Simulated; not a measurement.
# Sc3SnC (Pm-3m): convergence with k mesh

Aim: find how far k mesh must go before the results for Sc3SnC settle, at r2SCAN. This setting moves, with any that are tied to it; all else stays.

All numbers are computed with an electronic-structure code; they aren't measurements. Logs are shortened: lines on timing, memory, paths and dates and some standing lists are left out, and cuts for length are marked.

**1. The structure**

Symmetry: Pm-3m, No. 221, cubic system. Conventional cell: a = 4.530 Å, b = 4.530 Å, c = 4.530 Å, α = 90.00°, β = 90.00°, γ = 90.00°. Around Sn (site symmetry m-3m) lie 12 Sc at 3.20 Å. Sc (site symmetry 4/mmm) has 2 C at 2.27 Å as nearest neighbours. Around C (site symmetry m-3m) lie 6 Sc at 2.27 Å.

The cell comes from a database or a generator and needn't be the stable form of this composition.

**2. With k mesh 2 × 2 × 2**

input.yaml reads:

```yaml
crystal:
  lattice:
    - [4.53027743, 0.0, 0.0]
    - [0.0, 4.53027743, 0.0]
    - [0.0, 0.0, 4.53027743]
  atoms:
    - { symbol: Sn, position: [0.0, 0.0, 0.0] }
    - { symbol: Sc, position: [0.5, 0.0, 0.5] }
    - { symbol: Sc, position: [0.5, 0.5, 0.0] }
    - { symbol: Sc, position: [0.0, 0.5, 0.5] }
    - { symbol: C, position: [0.5, 0.5, 0.5] }
hamiltonian:
  xc: r2scan
  pseudopotentials: { kind: paw }
kpoints:
  mp_grid: { grid: [2, 2, 2] }
scf:
  occupations: { method: methfessel_paxton, width: 0.05 }
output:
  forces: true
  stress: true
  eigenvalues: true
```

Potentials or basis: built-in PAW.

Run with:

```
dft run input.yaml --threads 2 --pin off --max-ram 5632MiB --backend cpu --events-out ev --progress --plain --runs-dir out
```

Wall time 1.7 s (2 threads of Arm Neoverse V2, shared host); peak memory 0.53 GiB.

What came out:

- Free energy: -12716.0528 eV
- Pressure: -0.9 GPa
- Band gap on the k mesh: none (metal or under the smearing width)

**3. With k mesh 3 × 3 × 3**

Edit input.yaml of step 2 so:

```diff
@@ -15,3 +15,3 @@
 kpoints:
-  mp_grid: { grid: [2, 2, 2] }
+  mp_grid: { grid: [3, 3, 3] }
 scf:
```

Potentials or basis: built-in PAW.

Run with:

```
dft run input.yaml --threads 2 --pin off --max-ram 5632MiB --backend cpu --events-out ev --progress --plain --runs-dir out
```

Run time: 1.7 s. Hardware: 2 threads of Arm Neoverse V2, shared host; peak memory 0.53 GiB.

Results:

```yaml
Free_energy: -12716.6862 eV
Pressure: -0.8 GPa
Band_gap_on_the_k_mesh: none (metal or under the smearing width)
```

**4. With k mesh 4 × 4 × 4**

Edit input.yaml of step 3 so:

```diff
@@ -15,3 +15,3 @@
 kpoints:
-  mp_grid: { grid: [3, 3, 3] }
+  mp_grid: { grid: [4, 4, 4] }
 scf:
```

Run with:

```
dft run input.yaml --threads 2 --pin off --max-ram 5632MiB --backend cpu --events-out ev --progress --plain --runs-dir out
```

Wall time 2.6 s (2 threads of Arm Neoverse V2, shared host); peak memory 0.57 GiB.

Results:

| Property | Result |
| --- | --- |
| Free energy | -12716.6309 eV |
| Pressure | -0.6 GPa |
| Band gap on the k mesh | none (metal or under the smearing width) |

**5. With k mesh 5 × 5 × 5**

Edit input.yaml of step 4 so:

```diff
@@ -15,3 +15,3 @@
 kpoints:
-  mp_grid: { grid: [4, 4, 4] }
+  mp_grid: { grid: [5, 5, 5] }
 scf:
```

Run with:

```
dft run input.yaml --threads 2 --pin off --max-ram 5632MiB --backend cpu --events-out ev --progress --plain --runs-dir out
```

It took 2.6 s on 2 threads of Arm Neoverse V2, shared host; peak memory 0.57 GiB.

Results (log left out):

- Free energy: -12716.6308 eV
- Pressure: -0.6 GPa
- Band gap on the k mesh: none (metal or under the smearing width)

**6. With k mesh 7 × 7 × 7**

Edit input.yaml of step 5 so:

```diff
@@ -15,3 +15,3 @@
 kpoints:
-  mp_grid: { grid: [5, 5, 5] }
+  mp_grid: { grid: [7, 7, 7] }
 scf:
```

Potentials or basis: built-in PAW.

Run with:

```
dft run input.yaml --threads 2 --pin off --max-ram 5632MiB --backend cpu --events-out ev --progress --plain --runs-dir out
```

Run time: 4.1 s. Hardware: 2 threads of Arm Neoverse V2, shared host; peak memory 0.59 GiB.

It converged, with:

```
Free energy            : -12716.6289 eV
Pressure               : -0.6 GPa
Band gap on the k mesh : none (metal or under the smearing width)
```

**7. With k mesh 8 × 8 × 8**

Edit input.yaml of step 6 so:

```diff
@@ -15,3 +15,3 @@
 kpoints:
-  mp_grid: { grid: [7, 7, 7] }
+  mp_grid: { grid: [8, 8, 8] }
 scf:
```

Run with:

```
dft run input.yaml --threads 2 --pin off --max-ram 5632MiB --backend cpu --events-out ev --progress --plain --runs-dir out
```

Wall time 6.3 s (2 threads of Arm Neoverse V2, shared host); peak memory 0.63 GiB.

The run converged. Its results:

```yaml
Free_energy: -12716.6272 eV
Pressure: -0.5 GPa
Band_gap_on_the_k_mesh: none (metal or under the smearing width)
```

**8. With k mesh 10 × 10 × 10**

Edit input.yaml of step 7 so:

```diff
@@ -15,3 +15,3 @@
 kpoints:
-  mp_grid: { grid: [8, 8, 8] }
+  mp_grid: { grid: [10, 10, 10] }
 scf:
```

Potentials or basis: built-in PAW.

Run with:

```
dft run input.yaml --threads 2 --pin off --max-ram 5632MiB --backend cpu --events-out ev --progress --plain --runs-dir out
```

Standard output:

```text
Warning: RAYON_NUM_THREADS=2 ignored (pool sized by the plan → 2); use --threads N
Engine: dft, aarch64-unknown-linux-gnu
Pseudopotentials: kind: paw
Pseudopotential: Sn, paw, valence charge 14, recommended cutoff 500 eV (meta_gga), Sn.paw
Pseudopotential: Sc, paw, valence charge 11, recommended cutoff 500 eV (meta_gga), Sc.paw
Pseudopotential: C, paw, valence charge 4, recommended cutoff 500 eV (meta_gga), C.paw
Functional definition: r2SCAN
  parameter k0 = 0.174
  parameter k1 = 0.065
  parameter a1 = 4.9479
  exchange = r2scan_x(k0 = k0, k1 = k1, a1 = a1)
  correlation = r2scan_c
Crystal: 5 atoms, lattice volume = 92.977 Å³
Basis set: ecut = 500 eV, 2373 PW (Γ), exchange–correlation on 144×144×144 points (64 copies of the dense FFT grid, shifted against one another)
Bands: 31, of which v1, the nominal top of the filled ones, is band 26 counted from 1 (25 counted from 0)
Symmetry: 48 space group operations
Space group: Pm-3m (ITA 221), of the structure as read, at distance tolerance 4.5e-5 Å
k-points: 56 of 1000
Non-local potential: Sn, projectors of the file, l = 0: 2, l = 1: 2, l = 2: 2, l = 3: 2
Non-local potential: Sc, projectors of the file, l = 0: 3, l = 1: 2, l = 2: 3, l = 3: 1
Non-local potential: C, projectors of the file, l = 0: 2, l = 1: 2, l = 2: 1
PAW form: soft (Blöchl's): semilocal exchange-correlation on the pseudo side does not see the compensation charge
PAW frozen core: Sn, regenerated for the run's functional (the file was generated under x = pbe(κ = 0.804, μ = 0.2195149727645171), c = pbe(β = 0.06672455060314922))
PAW frozen core: Sc, regenerated for the run's functional (the file was generated under x = pbe(κ = 0.804, μ = 0.2195149727645171), c = pbe(β = 0.06672455060314922))
PAW frozen core: C, regenerated for the run's functional (the file was generated under x = pbe(κ = 0.804, μ = 0.2195149727645171), c = pbe(β = 0.06672455060314922))
PAW one-centre angular grid: Sn, 590 points (default); XC on 249 of its mesh's 2787 points in the sphere
PAW one-centre angular grid: Sc, 590 points (default); XC on 160 Gauss nodes
PAW one-centre angular grid: C, 302 points (default); XC on 239 of its mesh's 2573 points in the sphere
Initial density: superposition of atomic densities (neutral atoms: chi_scale 0, normalization atom), corrected by the library's trained network
Initial wavefunctions: pseudopotential atomic-orbital guess
Functional: x = r2scan, c = r2scan; τ floored in thin density (d = 2e-4 eV/Å³)
SCF iter   1: F=—  HF=-12716.516658 eV  |F-HF|=—  |Δ(HF+E_count)|=         —  Δρ=9.39e-3  dr2=1.08e-1  dr2_τ=1.11e-1  ethr=1.77e-3  ⟨swp⟩=5.6  Hψ=7014  notcnv=0
preconditioner: auto → Kerker (q_TF=auto, 2.468 Å⁻¹)  [metal: Δε(μ)=0.022 eV  Ē_g=5.642 eV  σ=0.050 eV  W_gap=0.36  n_scr=26 (ndim 8)  ℏωp=15.9 eV  f_vac=0.000  D(μ)=3.52/eV (n_scr^D=26)]
SCF iter   2: F=—  HF=-12716.633330 eV  |F-HF|=—  |Δ(HF+E_count)|=   1.17e-1  S|Δr|=    0.00e0  Δρ=4.74e-3  dr2=3.59e-2  dr2_τ=5.54e-4  ethr=2.12e-4  ⟨swp⟩=2.7  Hψ=3541  notcnv=0  defer=36
SCF iter   3: F=—  HF=-12716.628055 eV  |F-HF|=—  |Δ(HF+E_count)|=   5.28e-3  S|Δr|=    0.00e0  Δρ=1.39e-3  dr2=4.25e-3  dr2_τ=2.87e-4  ethr=7.04e-5  ⟨swp⟩=2.1  Hψ=2395  notcnv=0  defer=36
SCF iter   4: F=—  HF=-12716.627715 eV  |F-HF|=—  |Δ(HF+E_count)|=   3.40e-4  S|Δr|=    0.00e0  Δρ=7.91e-4  dr2=8.52e-4  dr2_τ=1.29e-4  ethr=8.33e-6  ⟨swp⟩=2.0  Hψ=2191  notcnv=0  defer=36
SCF iter   5: F=—  HF=-12716.627593 eV  |F-HF|=—  |Δ(HF+E_count)|=   1.22e-4  S|Δr|=    0.00e0  Δρ=2.26e-4  dr2=5.50e-5  dr2_τ=1.07e-6  ethr=1.67e-6  ⟨swp⟩=2.0  Hψ=2180  notcnv=0  defer=36
SCF iter   6: F=—  HF=-12716.627593 eV  |F-HF|=—  |Δ(HF+E_count)|=   1.33e-9  S|Δr|=    0.00e0  Δρ=4.51e-5  dr2=3.07e-6  dr2_τ=7.75e-8  ethr=1.08e-7  ⟨swp⟩=2.0  Hψ=2181  notcnv=0  defer=36
SCF iter   7: F=—  HF=-12716.627593 eV  |F-HF|=—  |Δ(HF+E_count)|=   2.87e-7  S|Δr|=    0.00e0  Δρ=1.53e-5  dr2=4.15e-7  dr2_τ=8.83e-9  ethr=6.02e-9  ⟨swp⟩=2.0  Hψ=2145  notcnv=0  defer=36
SCF iter   8: F=-12716.627593 eV  HF=-12716.627593 eV  |F-HF|=2.96e-9  |Δ(HF+E_count)|=   5.75e-9  S|Δr|=    0.00e0  Δρ=3.50e-6  dr2=1.02e-8  dr2_τ=6.71e-10  ethr=1.96e-10  ⟨swp⟩=8.4  Hψ=6514  notcnv=0
SCF 1 converged in 8 iterations: F = -12716.627593 eV  dr2 = 1.02e-8
SCF converged after 8 iterations
Stability not checked: this state was not tested for a lower state beside it, because cold or Methfessel-Paxton smearing, or corrected tetrahedra, fill the levels in a way that the test cannot read (fill_not_monotonic; see scf.lower_state_search)
Free energy (F): -12716.627593 eV
Harris-Foulkes:  -12716.627593 eV  (|F-HF|=2.96e-9)
Internal energy: -12716.626668 eV  (E = F + TS)
E sigma→0 (E₀):  -12716.627362 eV
Entropy (-TS):   -0.000926 eV (-0.185 meV/atom)
Fermi energy:    11.977757 eV
--- Per-component energies (eV) ---
  E_band       = -521.470295
  E_kinetic    = 1063.773803
  E_local      = -3145.266793  (includes V_loc(G=0)·N_el)
  E_nonlocal   = 236.883267
  E_hartree    = 1311.786490
  E_xc         = -726.181748
  E_vxc        = -599.822031  (∫ρ·V_xc dr)
  E_paw        = -7154.278410  (= ΣΔE_a)
  E_vpaw       = -738.725062  (= ΣTr[D̂ρ^β])
  E_aug_tail   = 0.000019  (compensation charges beyond the density's cutoff)
  E_vtau       = 38.113990  (kinetic-family band-sum trace: ∫τ·v_τ [+ j·A + Jᵃ·Aᵃ] dr)
  E_ewald      = -4303.338366
  E_core_change = -0.004930  (= ΣΔE_core)
  E_smearing   = -0.000926  (= −TS)
  E_closure    = -0.000000  (closes the sum)
  Σ components = -12716.627593   (vs F -12716.627593, Δ=0.00e0)
--- Forces (eV/Å), atoms counted from 1 ---
  atom   1  Sn    -0.00000000     0.00000000     0.00000000
  atom   2  Sc    -0.00000000    -0.00000000     0.00000000
  atom   3  Sc     0.00000000    -0.00000000    -0.00000000
  atom   4  Sc     0.00000000     0.00000000     0.00000000
  atom   5  C      0.00000000     0.00000000     0.00000000
  max |Σ_I F_I| component: 5.40e-29 eV/Å
--- Stress (GPa, compression-positive) ---
       -0.544550       0.000000       0.000000
       -0.000000      -0.544550      -0.000000
        0.000000       0.000000      -0.544550
  P = ⅓ Tr σ = -0.5446 GPa (-5.446 kbar)
--- Band table (eV; the first three rows and the last of 56) ---
  k-point 0: bands = ["-39.8443", "-39.7631", "-39.7631", "-17.6606", "-17.6606", "-17.6606", "-17.5036", "-17.5036", "-17.5036", "-17.2574", "-17.2574", "-17.2574", "-9.9196", "-9.9196", "-9.9196", "-9.9116", "-9.9116", "0.3025", "3.1319", "9.7760", "9.7760", "9.7760", "10.7978", "10.7978", "11.4297", "11.4297", "11.4297", "12.7375", "12.7375", "12.7375", "14.1768"]
  k-point 1: bands = ["-39.8425", "-39.7649", "-39.7631", "-17.6561", "-17.6561", "-17.6548", "-17.5052", "-17.5052", "-17.5044", "-17.2661", "-17.2606", "-17.2606", "-9.9195", "-9.9191", "-9.9191", "-9.9111", "-9.9105", "0.3602", "3.1712", "9.4002", "9.7650", "9.7650", "10.8584", "10.8755", "11.2108", "11.2108", "11.4627", "12.4627", "12.9809", "12.9809", "14.1146"]
  k-point 2: bands = ["-39.8375", "-39.7699", "-39.7631", "-17.6432", "-17.6432", "-17.6381", "-17.5101", "-17.5101", "-17.5064", "-17.2904", "-17.2692", "-17.2692", "-9.9194", "-9.9179", "-9.9179", "-9.9100", "-9.9077", "0.5196", "3.2744", "8.7308", "9.7421", "9.7421", "10.4657", "10.8155", "10.8155", "11.0982", "11.5561", "12.3827", "13.4130", "13.4130", "13.9463"]
  k-point 55: bands = ["-39.7896", "-39.7896", "-39.7896", "-17.7409", "-17.6814", "-17.6814", "-17.6814", "-17.3983", "-17.3983", "-17.3983", "-17.1761", "-17.1761", "-9.9231", "-9.9231", "-9.9231", "-9.8953", "-9.8953", "2.3059", "4.2234", "7.5465", "7.5465", "7.5465", "9.2287", "9.2287", "9.2287", "12.7801", "12.7801", "12.7801", "13.3129", "13.3129", "13.3129"]
```

Wall time 9.4 s (2 threads of Arm Neoverse V2, shared host); peak memory 0.67 GiB.

Results:

```yaml
Free_energy: -12716.6276 eV
Pressure: -0.5 GPa
Band_gap_on_the_k_mesh: none (metal or under the smearing width)
```

**9. Result**

```tsv
k mesh	energy less the tightest run, at zero smearing (meV/atom)	pressure (GPa)	SCF cycles	CPU time (s)	peak memory (GiB)
2 × 2 × 2	115.13	-0.86	8	3.2	0.53
3 × 3 × 3	-11.73	-0.84	8	3.3	0.53
4 × 4 × 4	-0.76	-0.56	8	5	0.57
5 × 5 × 5	-0.62	-0.57	8	5	0.57
7 × 7 × 7	-0.31	-0.56	8	8	0.59
8 × 8 × 8	0.06	-0.55	8	12	0.63
10 × 10 × 10	0.00	-0.54	8	19	0.67
```

Against the tightest run, the energy stays within 1 meV/atom from 4 × 4 × 4 on; the pressure stays within 0.1 GPa from 4 × 4 × 4 on. Meshes of other sizes hit other points, so gaps and Fermi surfaces needn't settle smoothly. The tightest run that finished is the yardstick and may itself not be fully converged.

Caveats: the PAW data sets come from PBE, with cores solved anew for the run's functional, which leaves a small shift of forces and pressure.
